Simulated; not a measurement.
# CaPd3O4: properties at the relaxed cell

Aim: for CaPd3O4, relax it again with other functionals.

Method: DFT PBE, scalar-relativistic, plane waves, PAW.

## Step 1: The system as given

Symmetry: Pm-3n, No. 223, cubic system. The conventional cell has a = 5.816 Å, b = 5.816 Å, c = 5.816 Å, α = 90.00°, β = 90.00°, γ = 90.00°. Ca (site symmetry m-3) has 8 O at 2.52 Å as nearest neighbours. Pd (site symmetry -4m2) has 4 O at 2.06 Å as nearest neighbours. O (site symmetry 32) is surrounded by 3 Pd at 2.06 Å and 2 Ca at 2.52 Å.

Structure file:

```xyz
16
Lattice="5.8163 0.0000 0.0000 0.0000 5.8163 0.0000 0.0000 0.0000 5.8163" Properties=species:S:1:pos:R:3 pbc="T T T"
Ca    0.0000    0.0000    0.0000
Ca    2.9081    2.9081    2.9081
Pd    1.4541    0.0000    2.9081
Pd    2.9081    4.3622    0.0000
Pd    4.3622    0.0000    2.9081
Pd    2.9081    1.4541    0.0000
Pd    0.0000    2.9081    4.3622
Pd    0.0000    2.9081    1.4541
O     1.4541    1.4541    1.4541
O     1.4541    4.3622    4.3622
O     4.3622    4.3622    1.4541
O     4.3622    1.4541    4.3622
O     4.3622    4.3622    4.3622
O     4.3622    1.4541    1.4541
O     1.4541    1.4541    4.3622
O     1.4541    4.3622    1.4541
```

This cell was relaxed beforehand with the same method: volume 12.30 Å³/atom, gap on the mesh none (metal).

## Step 2: Relaxing with PBEsol

File input.yaml:

```yaml
crystal:
  lattice:
    - [5.8162907116, 0.0, 0.0]
    - [0.0, 5.8162907116, 0.0]
    - [0.0, 0.0, 5.8162907116]
  atoms:
    - { symbol: Ca, position: [0.0, 0.0, 0.0] }
    - { symbol: Ca, position: [0.5, 0.5, 0.5] }
    - { symbol: Pd, position: [0.25, 0.0, 0.5] }
    - { symbol: Pd, position: [0.5, 0.75, 0.0] }
    - { symbol: Pd, position: [0.75, 0.0, 0.5] }
    - { symbol: Pd, position: [0.5, 0.25, 0.0] }
    - { symbol: Pd, position: [0.0, 0.5, 0.75] }
    - { symbol: Pd, position: [0.0, 0.5, 0.25] }
    - { symbol: O, position: [0.25, 0.25, 0.25] }
    - { symbol: O, position: [0.25, 0.75, 0.75] }
    - { symbol: O, position: [0.75, 0.75, 0.25] }
    - { symbol: O, position: [0.75, 0.25, 0.75] }
    - { symbol: O, position: [0.75, 0.75, 0.75] }
    - { symbol: O, position: [0.75, 0.25, 0.25] }
    - { symbol: O, position: [0.25, 0.25, 0.75] }
    - { symbol: O, position: [0.25, 0.75, 0.25] }
basis:
  ecutwfc: 420
kpoints:
  mp_grid: { grid: [6, 6, 6] }
hamiltonian:
  xc: pbesol
scf:
  occupations: { method: gaussian, width: 0.1 }
output:
  forces: true
  stress: true
  eigenvalues: true
relax:
  adjacent_minimum: "off"
  f_tol: 0.005
  max_steps: 50
  cell: { stress_tol: 0.05 }
```

Started as:

```console
dft run input.yaml --threads 4 --pin off --max-ram 10240MiB --backend cpu --events-out ev --progress --plain --runs-dir out
```

The log of the run:

```text
Warning: RAYON_NUM_THREADS=4 ignored (pool sized by the plan → 4); use --threads N
Engine: dft, x86_64-unknown-linux-gnu
Pseudopotentials: kind: paw
Pseudopotential: Ca, paw, valence charge 10, recommended cutoff 420 eV (normal), Ca.paw
Pseudopotential: Pd, paw, valence charge 18, recommended cutoff 420 eV (normal), Pd.paw
Pseudopotential: O, paw, valence charge 6, recommended cutoff 420 eV (normal), O.paw
Functional definition: PBEsol
  exchange = pbesol_x
  correlation = pbesol_c
Crystal: 16 atoms, lattice volume = 196.761 Å³
Basis set: ecut = 420 eV, 3887 PW (Γ), exchange–correlation on 80×80×80 points (8 copies of the dense FFT grid, shifted against one another)
Bands: 106, of which v1, the nominal top of the filled ones, is band 88 counted from 1 (87 counted from 0)
Symmetry: 48 space group operations
Space group: Pm-3n (ITA 223), of the structure as read, at distance tolerance 5.8e-5 Å
k-points: 20 of 216
Non-local potential: Ca, projectors of the file, l = 0: 3, l = 1: 2, l = 2: 2
Non-local potential: Pd, projectors of the file, l = 0: 2, l = 1: 2, l = 2: 2, l = 3: 1
Non-local potential: O, projectors of the file, l = 0: 2, l = 1: 2, l = 2: 1
PAW form: soft (Blöchl's): semilocal exchange-correlation on the pseudo side does not see the compensation charge
PAW frozen core: Ca, regenerated for the run's functional, and the local potential with it (the file was generated under x = pbe(κ = 0.804, μ = 0.2195149727645171), c = pbe(β = 0.06672455060314922))
PAW frozen core: Pd, regenerated for the run's functional, and the local potential with it (the file was generated under x = pbe(κ = 0.804, μ = 0.2195149727645171), c = pbe(β = 0.06672455060314922))
PAW frozen core: O, regenerated for the run's functional, and the local potential with it (the file was generated under x = pbe(κ = 0.804, μ = 0.2195149727645171), c = pbe(β = 0.06672455060314922))
PAW one-centre angular grid: Ca, 110 points (default); XC on 64 Gauss nodes
PAW one-centre angular grid: Pd, 590 points (default); XC on 64 Gauss nodes
PAW one-centre angular grid: O, 110 points (default); XC on 64 Gauss nodes
Initial density: superposition of atomic densities (neutral atoms: chi_scale 0, normalization atom), corrected by the library's trained network
Initial wavefunctions: pseudopotential atomic-orbital guess
Functional: x = pbesol(κ = 0.804, μ = 0.12345679012345678), c = pbesol(β = 0.046)
SCF iter   1: F=—  HF=-49513.524825 eV  |F-HF|=—  |Δ(HF+E_count)|=         —  Δρ=1.71e-2  dr2=3.60e-1  ethr=1.77e-3  ⟨swp⟩=5.7  Hψ=7910  notcnv=0  defer=70
preconditioner: auto → Kerker (q_TF=auto, 2.678 Å⁻¹)  [metal: Δε(μ)=0.084 eV  Ē_g=11.072 eV  σ=0.100 eV  W_gap=0.40  n_scr=80 (ndim 8)  ℏωp=29.5 eV  f_vac=0.000  D(μ)=2.03/eV (n_scr^D=6)]
SCF iter   2: F=—  HF=-49513.431382 eV  |F-HF|=—  |Δ(HF+E_count)|=   9.34e-2  Δρ=6.27e-3  dr2=5.60e-2  ethr=2.05e-4  ⟨swp⟩=2.4  Hψ=3347  notcnv=0  defer=151
SCF iter   3: F=—  HF=-49513.416533 eV  |F-HF|=—  |Δ(HF+E_count)|=   1.48e-2  Δρ=1.25e-3  dr2=2.27e-3  ethr=3.18e-5  ⟨swp⟩=2.0  Hψ=2997  notcnv=0  defer=151
SCF iter   4: F=—  HF=-49513.416533 eV  |F-HF|=—  |Δ(HF+E_count)|=   2.66e-8  Δρ=2.96e-4  dr2=2.46e-4  ethr=1.29e-6  ⟨swp⟩=1.1  Hψ=1897  notcnv=0  defer=151
SCF iter   5: F=—  HF=-49513.416529 eV  |F-HF|=—  |Δ(HF+E_count)|=   4.23e-6  Δρ=1.03e-4  dr2=4.24e-5  ethr=1.40e-7  ⟨swp⟩=2.0  Hψ=2666  notcnv=0  defer=151
SCF iter   6: F=—  HF=-49513.416102 eV  |F-HF|=—  |Δ(HF+E_count)|=   4.26e-4  Δρ=3.52e-5  dr2=5.09e-6  ethr=2.41e-8  ⟨swp⟩=2.0  Hψ=2767  notcnv=0  defer=151
SCF iter   7: F=—  HF=-49513.416100 eV  |F-HF|=—  |Δ(HF+E_count)|=   1.93e-6  Δρ=1.20e-5  dr2=5.30e-7  ethr=2.89e-9  ⟨swp⟩=2.0  Hψ=2921  notcnv=0  defer=151
SCF iter   8: F=-49513.416100 eV  HF=-49513.416100 eV  |F-HF|=3.86e-10  |Δ(HF+E_count)|=   5.22e-8  Δρ=3.49e-6  dr2=2.82e-8  ethr=5.68e-11  ⟨swp⟩=10.2  Hψ=9160  notcnv=0
SCF 1 converged in 8 iterations: F = -49513.416100 eV  dr2 = 2.82e-8
relax step   1: F+E_penalty+E_count = -49513.41610030 eV  Δ(F+E_penalty+E_count) = +0.000e0 eV  max|allowed force component| = 7.083e-18 eV/Å  Δτ_max = 0.0000 Å  P = -7.790 GPa  Ω = 196.761 Å³  (8 SCF iters, dr2 threshold 1.00e-7 eV, accepted)
[... 14 lines left out ...]
relax step   2: F+E_penalty+E_count = -49513.66767138 eV  Δ(F+E_penalty+E_count) = -2.516e-1 eV  max|allowed force component| = 1.095e-17 eV/Å  Δτ_max = 0.0000 Å  P = -0.463 GPa  Ω = 188.459 Å³  energy of the carried Pulay correction = +2.999e-2 eV  (7 SCF iters, dr2 threshold 1.60e-6 eV, accepted)
[... 11 lines left out ...]
relax step   3: F+E_penalty+E_count = -49513.67018351 eV  Δ(F+E_penalty+E_count) = -2.512e-3 eV  max|allowed force component| = 1.494e-17 eV/Å  Δτ_max = 0.0000 Å  P = +0.040 GPa  Ω = 187.958 Å³  energy of the carried Pulay correction = +3.184e-2 eV  (6 SCF iters, dr2 threshold 5.35e-7 eV, accepted)
[... 11 lines left out ...]
relax step   4: F+E_penalty+E_count = -49513.64479010 eV  Δ(F+E_penalty+E_count) = +2.539e-2 eV  max|allowed force component| = 1.359e-17 eV/Å  Δτ_max = 0.0000 Å  P = -0.175 GPa  Ω = 187.958 Å³  stress off target by 1.75e-1 GPa  SCF on the basis re-selected at this cell (its energy is not comparable with the rows above)  (7 SCF iters)
[... 12 lines left out ...]
relax step   5: F+E_penalty+E_count = -49513.64552802 eV  Δ(F+E_penalty+E_count) = -7.379e-4 eV  max|allowed force component| = 3.070e-17 eV/Å  Δτ_max = 0.0000 Å  P = +0.000 GPa  Ω = 187.784 Å³  energy of the carried Pulay correction = +6.429e-4 eV  (6 SCF iters, dr2 threshold 7.68e-8 eV, accepted)
[... 17 lines left out ...]
relax step   6: F+E_penalty+E_count = -49513.64493748 eV  Δ(F+E_penalty+E_count) = +5.905e-4 eV  max|allowed force component| = 3.014e-17 eV/Å  Δτ_max = 0.0000 Å  P = -0.002 GPa  Ω = 187.784 Å³  stress off target by 2.49e-3 GPa  SCF on the basis re-selected at this cell (its energy is not comparable with the rows above)  (9 SCF iters)
basis re-selected at this cell: Δ(F+E_penalty+E_count) = +5.905e-4 eV, ΔP = -0.003 GPa vs the last step (what re-selecting the basis moved, of the pressure what is left beyond the Pulay correction that the steps carried, after the strain that the cell walked since its last selection, with what the two solves' SCF thresholds leave and, on support functions, any second-order correction that the steps lacked; it is no measure of the basis error at this ecutwfc). This SCF's stress stands 2.49e-3 GPa from its target on what of the cell is left free (relax.cell.stress_tol is 5.00e-2 GPa) and its largest allowed force component is 3.01e-17 eV/Å (relax.f_tol is 5.00e-3 eV/Å): within both
SCF converged after 9 iterations
Free energy (F): -49513.644937 eV
Harris-Foulkes:  -49513.644937 eV  (|F-HF|=0.00e0)
Internal energy: -49513.634966 eV  (E = F + TS)
E sigma→0 (E₀):  -49513.639952 eV
Entropy (-TS):   -0.009971 eV (-0.623 meV/atom)
Fermi energy:    14.180865 eV
--- Per-component energies (eV) ---
  E_band       = -1421.976279
  E_kinetic    = 5022.832567
  E_local      = -16232.550099  (includes V_loc(G=0)·N_el)
  E_nonlocal   = 1835.152003
  E_hartree    = 6343.770327
  E_xc         = -1857.235046
  E_vxc        = -2351.659290  (∫ρ·V_xc dr)
  E_paw        = -24995.979442  (= ΣΔE_a)
  E_vpaw       = -2383.312366  (= ΣTr[D̂ρ^β])
  E_aug_tail   = 0.020252  (compensation charges beyond the density's cutoff)
  E_ewald      = -19631.980565
  E_core_change = 2.335036  (= ΣΔE_core)
  E_smearing   = -0.009971  (= −TS)
  E_closure    = 0.000000  (closes the sum)
  Σ components = -49513.644937   (vs F -49513.644937, Δ=0.00e0)
--- Forces (eV/Å), atoms counted from 1 ---
  atom   1  Ca     0.00000000     0.00000000    -0.00000000
  atom   2  Ca     0.00000000    -0.00000000     0.00000000
  atom   3  Pd     0.00000000     0.00000000    -0.00000000
  atom   4  Pd    -0.00000000    -0.00000000    -0.00000000
  atom   5  Pd    -0.00000000    -0.00000000     0.00000000
  atom   6  Pd     0.00000000     0.00000000     0.00000000
  atom   7  Pd    -0.00000000     0.00000000    -0.00000000
  atom   8  Pd     0.00000000    -0.00000000     0.00000000
  atom   9  O      0.00000000    -0.00000000     0.00000000
  atom  10  O      0.00000000     0.00000000    -0.00000000
  atom  11  O     -0.00000000    -0.00000000     0.00000000
  atom  12  O     -0.00000000     0.00000000     0.00000000
  atom  13  O     -0.00000000     0.00000000    -0.00000000
  atom  14  O     -0.00000000    -0.00000000     0.00000000
  atom  15  O      0.00000000     0.00000000    -0.00000000
  atom  16  O      0.00000000    -0.00000000    -0.00000000
  max |Σ_I F_I| component: 8.11e-18 eV/Å
--- Stress (GPa, compression-positive) ---
       -0.002491      -0.000000       0.000000
       -0.000000      -0.002491      -0.000000
        0.000000      -0.000000      -0.002491
  P = ⅓ Tr σ = -0.0025 GPa (-0.025 kbar)
--- Band table (eV; the first three rows and the last of 20) ---
  k-point 0: bands = ["-70.7116", "-70.7099", "-70.7099", "-70.7004", "-70.7004", "-70.7004", "-36.6820", "-36.6820", "-36.6820", "-36.6629", "-36.6629", "-36.6629", "-36.6580", "-36.6580", "-36.6580", "-36.6527", "-36.6527", "-36.6527", "-36.1240", "-36.1240", "-36.1175", "-35.9847", "-35.9847", "-35.9847", "-25.2151", "-25.2119", "-6.7802", "-6.7802", "-6.7802", "-6.4283", "-6.4283", "-6.4283", "-5.4955", "-4.5389", "-4.4548", "-4.4548", "-4.4548", "-4.2232", "-4.2232", "-4.2232", "6.5117", "6.5117", "7.1104", "7.3134", "7.3134", "7.3134", "7.4044", "7.4044", "7.9360", "7.9360", "7.9360", "7.9693", "7.9693", "7.9693", "9.1626", "9.1626", "9.1626", "9.8689", "9.9112", "9.9112", "10.3874", "10.3874", "10.3874", "10.8966", "10.8966", "10.8966", "11.0080", "11.0080", "11.0080", "11.4107", "11.4107", "11.4107", "11.4183", "11.4183", "11.7597", "12.1217", "12.1217", "12.1217", "13.0349", "13.0349", "13.0349", "13.1463", "13.1463", "13.1463", "13.2192", "13.4676", "14.3016", "14.3016", "14.3016", "16.0006", "16.0006", "16.0006", "16.4972", "16.4972", "16.5560", "16.5972", "16.5972", "19.6882", "19.6882", "19.8730", "19.8730", "19.8730", "20.4660", "20.6917", "20.6917", "20.6917"]
[... 3 lines left out ...]
--- Relaxed structure (4 steps of the walk, 4 accepted, 2 SCFs on fresh bases) ---
  F+E_penalty+E_count = -49513.64493748 eV   max|allowed force component| = 3.014e-17 eV/Å   (the final SCF, on the basis selected at the relaxed cell)
  cell:  # Å, volume = 187.7841 Å³
    - [5.726460903382235, 1.6370404527291505e-33, 0.0]
    - [2.246918268451775e-34, 5.726460903382235, -2.5679065925163143e-34]
    - [0.0, -2.5679065925163143e-34, 5.726460903382235]
  atoms:
    - { symbol: Ca, position: [-4.902242813098982e-34, -4.270655020335582e-35, 2.2626192089503712e-35] }
    - { symbol: Ca, position: [0.5, 0.5, 0.5] }
    - { symbol: Pd, position: [0.25, -3.6439311919289336e-36, 0.5] }
    - { symbol: Pd, position: [0.5, 0.75, -1.9971895750771964e-35] }
    - { symbol: Pd, position: [0.75, 3.254544571678418e-36, 0.5] }
    - { symbol: Pd, position: [0.5, 0.25, -2.41109812089364e-35] }
    - { symbol: Pd, position: [1.1153299321008922e-34, 0.5, 0.75] }
    - { symbol: Pd, position: [1.1291268836281067e-34, 0.5, 0.25] }
    - { symbol: O, position: [0.25, 0.25, 0.25] }
    - { symbol: O, position: [0.25, 0.75, 0.75] }
    - { symbol: O, position: [0.75, 0.75, 0.25] }
    - { symbol: O, position: [0.75, 0.25, 0.75] }
    - { symbol: O, position: [0.75, 0.75, 0.75] }
    - { symbol: O, position: [0.75, 0.25, 0.25] }
    - { symbol: O, position: [0.25, 0.25, 0.75] }
    - { symbol: O, position: [0.25, 0.75, 0.25] }
```

Wall time 16 s (4 threads of AMD EPYC 9R45 (Zen 5), shared host); peak memory 0.95 GiB.

The steps of the relaxation:

```
step  energy from step 1 (eV/cell)  largest force component (eV/Å)  pressure (GPa)  volume (Å³)
   1                        0.0000                          0.0000           -7.79       196.76
   2                       -0.2516                          0.0000           -0.46       188.46
   3                       -0.2541                          0.0000            0.04       187.96
   4                       -0.2287                          0.0000           -0.18       187.96
   5                       -0.2294                          0.0000            0.00       187.78
   6                       -0.2288                          0.0000            0.00       187.78
```

Step 1 is the start. Steps 4, 6 each repeat the geometry before them on a plane-wave basis chosen anew, so the energy can jump there without any move.

|  | before | after | change |
| --- | --- | --- | --- |
| a (Å) | 5.816 | 5.726 | -1.5 % |
| b (Å) | 5.816 | 5.726 | -1.5 % |
| c (Å) | 5.816 | 5.726 | -1.5 % |
| volume (Å³/atom) | 12.30 | 11.74 | -4.6 % |
| shortest distance (Å) | 2.056 | 2.025 | -1.5 % |
| space group (0.01 Å) | Pm-3n | Pm-3n | same |

Forces and stress were held to the start's 48 operations: a distortion of lower symmetry was not tested.

(Part 1 of 4 ends here.)
